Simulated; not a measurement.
# LiNbO3: sliding across a plane, part 2 of 4

Aim: for LiNbO3, slide the crystal rigidly across a (0 0 -1) plane.

DFT PBE, scalar-relativistic, plane waves, PAW.

### 7 Changed: dr2_threshold 1.0e-06

Input file input.yaml:

```yaml
crystal:
  lattice:
    - [-5.1896854048, 0.0, 0.0]
    - [-2.5948427024, -4.4943993982, 0.0]
    - [-4.6707168643, -1.4981331327, 9.3443622691]
  atoms:
    - { symbol: Li, position: [0.1092881352, 0.359185516, 0.624743452] }
    - { symbol: Li, position: [0.8092881352, 0.859185516, 0.124743452] }
    - { symbol: Li, position: [-0.0407118648, 0.109185516, 0.374743452] }
    - { symbol: Li, position: [0.2592881352, 0.609185516, 0.874743452] }
    - { symbol: Nb, position: [0.4186172196, 0.4997896453, 0.2029310642] }
    - { symbol: Nb, position: [0.7186172196, 0.9997896453, 0.7029310642] }
    - { symbol: Nb, position: [-0.1313827804, 0.2497896453, 0.9529310642] }
    - { symbol: Nb, position: [0.5686172196, 0.7497896453, 0.4529310642] }
    - { symbol: O, position: [-0.0556879553, 0.626255587, 0.7971101613] }
    - { symbol: O, position: [0.6443120447, 0.126255587, 0.2971101613] }
    - { symbol: O, position: [-0.303065922, 0.2631561092, 0.7971101613] }
    - { symbol: O, position: [0.396934078, 0.7631561092, 0.2971101613] }
    - { symbol: O, position: [0.3074115225, 0.0157781425, 0.7971101613] }
    - { symbol: O, position: [0.0074115225, 0.5157781425, 0.2971101613] }
    - { symbol: O, position: [0.4943120447, 0.2657781425, 0.0471101613] }
    - { symbol: O, position: [-0.2056879553, 0.7657781425, 0.5471101613] }
    - { symbol: O, position: [0.246934078, 0.876255587, 0.0471101613] }
    - { symbol: O, position: [0.546934078, 0.376255587, 0.5471101613] }
    - { symbol: O, position: [0.8574115225, 0.5131561092, 0.0471101613] }
    - { symbol: O, position: [0.1574115225, 0.0131561092, 0.5471101613] }
basis:
  ecutwfc: 420
kpoints:
  mp_grid: { grid: [5, 5, 3] }
hamiltonian:
  xc: pbe
scf:
  occupations: { method: gaussian, width: 0.05 }
  convergence: { dr2_threshold: 1.0e-06 }
output:
  forces: true
  eigenvalues: true
  stress: true
```

Launch:

```
$ dft run input.yaml --threads 2 --pin off --max-ram 5120MiB --backend cpu --events-out ev --progress --plain --runs-dir out
```

Log:

```text
Warning: scf.convergence.dr2_threshold = 1e-6 eV is looser than this run's default, which is 1e-7 eV or tighter. The error in the forces grows as the threshold's square root, so leave the key out unless less accurate forces are enough
Warning: output.stress: scf.convergence.dr2_threshold = 1e-6 eV is looser than the 2e-9 eV advised for a printed stress (1e-10 eV for each atom of the cell: 20). What an SCF threshold leaves in a stress goes as its square root, and in the free energy as the threshold itself, and one threshold admits the most on a small cell: of the crystals measured, under no hybrid functional and no lock of the moments, on runs that ended without the residual-converged pass, on stresses that held no estimate of that error, the worst erred by over 100 MPa in a component at 1e-7 eV an atom and by under 5 at 1e-10. Set scf.convergence.dr2_threshold to 2e-9 eV or tighter. The threshold is an SCF's pass mark: one that does not reach it within its budget of iterations ends unconverged, or closes short of it on a stop that the run arms, and scf.convergence.dr2_threshold's page says what that costs each kind of run
Warning: RAYON_NUM_THREADS=2 ignored (pool sized by the plan → 2); use --threads N
Engine: dft, x86_64-unknown-linux-gnu
Pseudopotentials: kind: paw
Pseudopotential: Li, paw, valence charge 3, recommended cutoff 420 eV (normal), Li.paw
Pseudopotential: Nb, paw, valence charge 13, recommended cutoff 420 eV (normal), Nb.paw
Pseudopotential: O, paw, valence charge 6, recommended cutoff 420 eV (normal), O.paw
Functional definition: PBE
  parameter kappa = 0.804
  parameter beta = 0.06672455060314922
  exchange = pbe_x(kappa = kappa, mu = beta*pi^2/3)
  correlation = pbe_c(beta = beta)
Crystal: 20 atoms, lattice volume = 217.953 Å³
Basis set: ecut = 420 eV, 4247 PW (Γ), exchange–correlation on 72×72×144 points (8 copies of the dense FFT grid, shifted against one another)
Bands: 88, of which v1, the nominal top of the filled ones, is band 68 counted from 1 (67 counted from 0)
Symmetry: 1 space group operations
Space group: P1 (ITA 1), of the structure as read, at distance tolerance 6.0e-5 Å
k-points: 38 of 75 (time reversal used)
Non-local potential: Li, projectors of the file, l = 0: 3, l = 1: 2, l = 2: 1
Non-local potential: Nb, projectors of the file, l = 0: 3, l = 1: 2, l = 2: 2, l = 3: 1
Non-local potential: O, projectors of the file, l = 0: 2, l = 1: 2, l = 2: 1
PAW form: soft (Blöchl's): semilocal exchange-correlation on the pseudo side does not see the compensation charge
PAW one-centre angular grid: Li, 110 points (default); XC on 64 Gauss nodes
PAW one-centre angular grid: Nb, 590 points (default); XC on 64 Gauss nodes
PAW one-centre angular grid: O, 110 points (default); XC on 64 Gauss nodes
Initial density: superposition of atomic densities (neutral atoms: chi_scale 0, normalization atom), corrected by the library's trained network
Initial wavefunctions: pseudopotential atomic-orbital guess
Functional: x = pbe(κ = 0.804, μ = 0.2195149727645171), c = pbe(β = 0.06672455060314922)
SCF iter   1: F=—  HF=-25854.278598 eV  |F-HF|=—  |Δ(HF+E_count)|=         —  Δρ=5.30e-3  dr2=5.44e-2  ethr=1.77e-3  ⟨swp⟩=6.4  Hψ=12479  notcnv=0  defer=80
preconditioner: auto → Resta (q_TF=auto, 2.522 Å⁻¹)  ε∞=5.8  [insulator: Δε(μ)=1.889 eV  Ē_g=11.283 eV  σ=0.050 eV  W_gap=1.00  n_scr=56 (ndim 8)  ℏωp=24.6 eV  f_vac=0.023  D(μ)=0.00/eV (n_scr^D=0)  ε∞_Penn≈5.8]
SCF iter   2: F=—  HF=-25854.274284 eV  |F-HF|=—  |Δ(HF+E_count)|=   4.31e-3  Δρ=2.92e-3  dr2=1.03e-2  ethr=4.00e-5  ⟨swp⟩=2.0  Hψ=5835  notcnv=0  defer=380
SCF iter   3: F=—  HF=-25854.273705 eV  |F-HF|=—  |Δ(HF+E_count)|=   5.79e-4  Δρ=1.33e-3  dr2=3.42e-3  ethr=7.54e-6  ⟨swp⟩=2.0  Hψ=4633  notcnv=0  defer=45
automatic band count: iteration 3 solves 79 bands in place of 88: the levels show a gap, and the empty bands left out lie too high to hold charge; the band table lists the bands solved (type scf.n_extra_bands for more)
SCF iter   4: F=—  HF=-25854.273781 eV  |F-HF|=—  |Δ(HF+E_count)|=   7.66e-5  Δρ=3.94e-4  dr2=4.35e-4  ethr=2.51e-6  ⟨swp⟩=2.0  Hψ=4200  notcnv=0  defer=45
SCF iter   5: F=—  HF=-25854.273982 eV  |F-HF|=—  |Δ(HF+E_count)|=   2.01e-4  Δρ=1.91e-4  dr2=9.39e-5  ethr=3.20e-7  ⟨swp⟩=2.0  Hψ=4283  notcnv=0  defer=45
SCF iter   6: F=—  HF=-25854.273983 eV  |F-HF|=—  |Δ(HF+E_count)|=   1.46e-6  Δρ=6.14e-5  dr2=9.63e-6  ethr=6.91e-8  ⟨swp⟩=2.0  Hψ=4244  notcnv=0  defer=45
SCF iter   7: F=—  HF=-25854.273986 eV  |F-HF|=—  |Δ(HF+E_count)|=   2.61e-6  Δρ=5.28e-5  dr2=5.87e-6  ethr=7.08e-9  ⟨swp⟩=2.0  Hψ=4250  notcnv=0  defer=47
SCF iter   8: F=-25854.273986 eV  HF=-25854.273986 eV  |F-HF|=2.34e-7  |Δ(HF+E_count)|=   2.66e-7  Δρ=1.39e-5  dr2=3.53e-7  ethr=7.35e-10  ⟨swp⟩=7.1  Hψ=11336  notcnv=0
SCF 1 converged in 8 iterations: F = -25854.273986 eV  dr2 = 3.53e-7
SCF converged after 8 iterations
Free energy (F): -25854.273986 eV
Harris-Foulkes:  -25854.273986 eV  (|F-HF|=2.34e-7)
Internal energy: -25854.273986 eV  (E = F + TS)
E sigma→0 (E₀):  -25854.273986 eV
Fermi energy:    8.956979 eV
--- Per-component energies (eV) ---
  E_band       = -1091.321027
  E_kinetic    = 3769.550761
  E_local      = -8834.827656  (includes V_loc(G=0)·N_el)
  E_nonlocal   = 903.146681
  E_hartree    = 3006.723720
  E_xc         = -1634.475138
  E_vxc        = -2041.404731  (∫ρ·V_xc dr)
  E_paw        = -14267.669367  (= ΣΔE_a)
  E_vpaw       = -901.258059  (= ΣTr[D̂ρ^β])
  E_aug_tail   = 0.029347  (compensation charges beyond the density's cutoff)
  E_ewald      = -8796.752334
  E_smearing   = -0.000000  (= −TS)
  E_closure    = -0.000000  (closes the sum)
  Σ components = -25854.273986   (vs F -25854.273986, Δ=0.00e0)
--- Forces (eV/Å), atoms counted from 1 ---
  atom   1  Li    -0.01019121     0.01370369    -0.07696257
  atom   2  Li     0.53715054     2.12602608     2.61087041
  atom   3  Li    -0.00042758     0.00637886    -0.12363989
  atom   4  Li    -0.06983756     0.18929979    -0.09852551
  atom   5  Nb     0.66767205    -3.63011727     1.50464877
  atom   6  Nb     0.43229740    -0.05073424    -0.29305333
  atom   7  Nb    -8.02595852    -0.14392430    -6.01023641
  atom   8  Nb    -0.01684393     0.11024097    -0.32006741
  atom   9  O      0.35143066     0.53447035    -0.50712929
  atom  10  O      0.08294382     0.36277012     0.07774052
  atom  11  O     -0.52847706    -0.13921251    -0.39596481
  atom  12  O     -0.29014331     0.02025172     0.13102926
  atom  13  O      0.61161438    -0.04355399    -0.95750647
  atom  14  O      0.22345712     0.13378415     0.22593454
  atom  15  O      2.03866530     0.39317734     2.81151635
  atom  16  O     -0.07151795    -0.05224652     0.09742891
  atom  17  O      3.03640997    -0.54647346     0.58307679
  atom  18  O     -0.01711641     0.07434556     0.13997955
  atom  19  O      0.97147753     0.65612265     0.45919786
  atom  20  O      0.07744796    -0.01430595     0.14181540
  max |Σ_I F_I| component: 1.53e-4 eV/Å
--- Stress (GPa, compression-positive) ---
       -2.288217       1.671315       4.685069
        1.671312       0.482166      -2.300622
        4.685070      -2.300623      10.523670
  P = ⅓ Tr σ = 2.9059 GPa (29.059 kbar)
--- Band table (eV; the first three rows and the last of 38) ---
  k-point 0: bands = ["-47.6040", "-47.2908", "-47.1725", "-47.0352", "-36.5878", "-36.2608", "-35.6948", "-35.5826", "-24.4056", "-23.8815", "-23.6198", "-23.5457", "-23.5290", "-23.4256", "-23.4069", "-23.4033", "-23.3074", "-23.2790", "-23.2200", "-23.1316", "-10.2840", "-9.6596", "-9.2836", "-9.2079", "-9.1727", "-9.1306", "-8.8586", "-8.6988", "-8.5234", "-8.3800", "-8.3257", "-7.4505", "2.0761", "2.4807", "2.6991", "2.8961", "2.9101", "3.0318", "3.1948", "3.4283", "3.5425", "3.7985", "3.8508", "3.9300", "4.1904", "4.2085", "4.2826", "4.5159", "4.6060", "4.7072", "4.8603", "4.9756", "5.2590", "5.5112", "5.5408", "5.8877", "5.9475", "6.1856", "6.2631", "6.3568", "6.5209", "6.5586", "6.7153", "6.7510", "6.9107", "6.9442", "7.4327", "8.0099", "10.4630", "10.5344", "10.9367", "11.1849", "11.2119", "11.3066", "11.5273", "11.6466", "11.9557", "12.0441", "12.2149"]
  k-point 1: bands = ["-47.6040", "-47.2908", "-47.1725", "-47.0352", "-36.5878", "-36.2608", "-35.6948", "-35.5826", "-24.4056", "-23.8814", "-23.6202", "-23.5459", "-23.5281", "-23.4274", "-23.4077", "-23.4034", "-23.3031", "-23.2795", "-23.2205", "-23.1327", "-10.2550", "-9.7006", "-9.4585", "-9.1879", "-9.1095", "-8.9594", "-8.8174", "-8.7191", "-8.6102", "-8.3978", "-8.3085", "-7.4520", "2.0899", "2.4252", "2.7656", "2.8857", "2.9701", "3.1307", "3.2557", "3.3912", "3.5149", "3.5541", "3.7990", "3.9338", "3.9812", "4.2524", "4.3429", "4.5176", "4.6473", "4.7342", "4.9436", "5.1603", "5.2124", "5.4400", "5.7123", "5.8720", "5.8975", "6.1558", "6.2435", "6.3687", "6.4281", "6.5960", "6.7039", "6.7770", "6.9162", "6.9752", "7.3946", "7.9942", "10.4004", "10.5706", "10.9166", "11.0786", "11.1930", "11.4616", "11.5286", "11.7486", "11.8871", "11.9666", "12.1421"]
  k-point 2: bands = ["-47.6039", "-47.2907", "-47.1725", "-47.0352", "-36.5879", "-36.2608", "-35.6948", "-35.5826", "-24.4060", "-23.8820", "-23.6259", "-23.5423", "-23.5285", "-23.4439", "-23.4064", "-23.3864", "-23.3159", "-23.2746", "-23.2154", "-23.1327", "-10.2328", "-9.6141", "-9.3489", "-9.2369", "-9.1243", "-9.0504", "-8.8467", "-8.6922", "-8.5517", "-8.4342", "-8.3554", "-7.4692", "2.0663", "2.4156", "2.6698", "2.7915", "3.0115", "3.1237", "3.2049", "3.3930", "3.5586", "3.6391", "3.8475", "3.9521", "4.1054", "4.2346", "4.3207", "4.4902", "4.6174", "4.7722", "4.9526", "5.1072", "5.3666", "5.6019", "5.7215", "5.8044", "5.9524", "6.0980", "6.2251", "6.3186", "6.4634", "6.5378", "6.6391", "6.7325", "6.8149", "6.9175", "7.3890", "7.9476", "10.2593", "10.5663", "10.8849", "11.0387", "11.1599", "11.4271", "11.4656", "11.7875", "11.9553", "12.0469", "12.1813"]
  k-point 37: bands = ["-47.6038", "-47.2907", "-47.1725", "-47.0352", "-36.5879", "-36.2608", "-35.6948", "-35.5827", "-24.4076", "-23.8836", "-23.6264", "-23.5419", "-23.5359", "-23.4630", "-23.4020", "-23.3653", "-23.3347", "-23.2667", "-23.2083", "-23.1345", "-10.1240", "-9.5395", "-9.3367", "-9.2041", "-9.0900", "-8.9944", "-8.8284", "-8.7270", "-8.5698", "-8.5248", "-8.4862", "-7.4942", "2.1494", "2.3475", "2.6754", "2.7186", "2.8266", "3.0130", "3.2285", "3.3559", "3.5116", "3.6819", "3.7095", "4.0176", "4.1021", "4.3350", "4.5251", "4.6826", "4.7567", "4.8150", "5.1165", "5.2499", "5.3391", "5.6237", "5.7173", "5.7966", "5.9625", "6.0655", "6.1257", "6.1571", "6.3158", "6.3860", "6.4831", "6.6710", "6.7188", "6.9665", "7.5222", "7.8810", "10.1016", "10.5132", "10.7764", "10.9615", "11.2091", "11.3870", "11.5683", "11.6570", "11.8142", "11.9707", "12.2534"]
```

It took 16 s on 2 threads of Intel Xeon 6975P-C (Granite Rapids), shared host; peak memory 0.88 GiB.

| run | ending | energy change | pressure (GPa) | gap (eV) | force (eV/Å) | cycles | time |
| --- | --- | --- | --- | --- | --- | --- | --- |
| step 6 | converged | 0 | 2.9 | 1.89 | 10.03 | 9 | 29 s |
| variant | converged | 0.0 meV/atom | 2.9 | 1.89 | 10.03 | 8 | 16 s |

Same state: the changed convergence setting leaves the energy within 0.5 meV/atom.

### 8 Point f = 0.800

Input file input.yaml:

```yaml
crystal:
  lattice:
    - [-5.1896854048, 0.0, 0.0]
    - [-2.5948427024, -4.4943993982, 0.0]
    - [-6.7465910262, -1.4981331327, 9.3443622691]
  atoms:
    - { symbol: Li, position: [-0.1406092456, 0.359185516, 0.624743452] }
    - { symbol: Li, position: [0.7593907544, 0.859185516, 0.124743452] }
    - { symbol: Li, position: [-0.1906092456, 0.109185516, 0.374743452] }
    - { symbol: Li, position: [-0.0906092456, 0.609185516, 0.874743452] }
    - { symbol: Nb, position: [0.3374447939, 0.4997896453, 0.2029310642] }
    - { symbol: Nb, position: [0.4374447939, 0.9997896453, 0.7029310642] }
    - { symbol: Nb, position: [-0.5125552061, 0.2497896453, 0.9529310642] }
    - { symbol: Nb, position: [0.3874447939, 0.7497896453, 0.4529310642] }
    - { symbol: O, position: [-0.3745320198, 0.626255587, 0.7971101613] }
    - { symbol: O, position: [0.5254679802, 0.126255587, 0.2971101613] }
    - { symbol: O, position: [-0.6219099865, 0.2631561092, 0.7971101613] }
    - { symbol: O, position: [0.2780900135, 0.7631561092, 0.2971101613] }
    - { symbol: O, position: [-0.011432542, 0.0157781425, 0.7971101613] }
    - { symbol: O, position: [-0.111432542, 0.5157781425, 0.2971101613] }
    - { symbol: O, position: [0.4754679802, 0.2657781425, 0.0471101613] }
    - { symbol: O, position: [-0.4245320198, 0.7657781425, 0.5471101613] }
    - { symbol: O, position: [0.2280900135, 0.876255587, 0.0471101613] }
    - { symbol: O, position: [0.3280900135, 0.376255587, 0.5471101613] }
    - { symbol: O, position: [0.838567458, 0.5131561092, 0.0471101613] }
    - { symbol: O, position: [-0.061432542, 0.0131561092, 0.5471101613] }
basis:
  ecutwfc: 420
kpoints:
  mp_grid: { grid: [5, 5, 3] }
hamiltonian:
  xc: pbe
scf:
  occupations: { method: gaussian, width: 0.05 }
output:
  forces: true
  stress: true
  eigenvalues: true
```

Launch:

```
$ dft run input.yaml --threads 2 --pin off --max-ram 5120MiB --backend cpu --events-out ev --progress --plain --runs-dir out
```

Log, shortened:

```text
[...]
SCF converged after 12 iterations
Free energy (F): -25822.536963 eV
[...]
E sigma→0 (E₀):  -25822.536963 eV
Fermi energy:    8.724756 eV
[...]
--- Forces (eV/Å), atoms counted from 1 ---
  atom   1  Li     0.10631816     0.00237206     0.07588289
  atom   2  Li    -1.28317657     1.65165902     0.89128226
  atom   3  Li     0.06993466     0.01376886     0.05835110
[...]
  atom   5  Nb    -3.72053405    -5.52348825     1.05610509
  atom   6  Nb    -1.24703875    -1.36432311     0.47858388
  atom   7  Nb    98.43806011    34.29805148  -139.54208562
  atom   8  Nb    -0.02623901     0.05054483     0.31030021
[...]
--- Stress (GPa, compression-positive) ---
       42.898152      14.188554     -70.495382
       14.188556       4.785162     -24.330770
      -70.495375     -24.330767      94.499569
  P = ⅓ Tr σ = 47.3943 GPa (473.943 kbar)
--- Band table (eV; the first three rows and the last of 38) ---
[...]
```

Run time: 21 s. Hardware: 2 threads of Intel Xeon 6975P-C (Granite Rapids), shared host; peak memory 0.88 GiB.

(Part 2 of 4 ends here.)
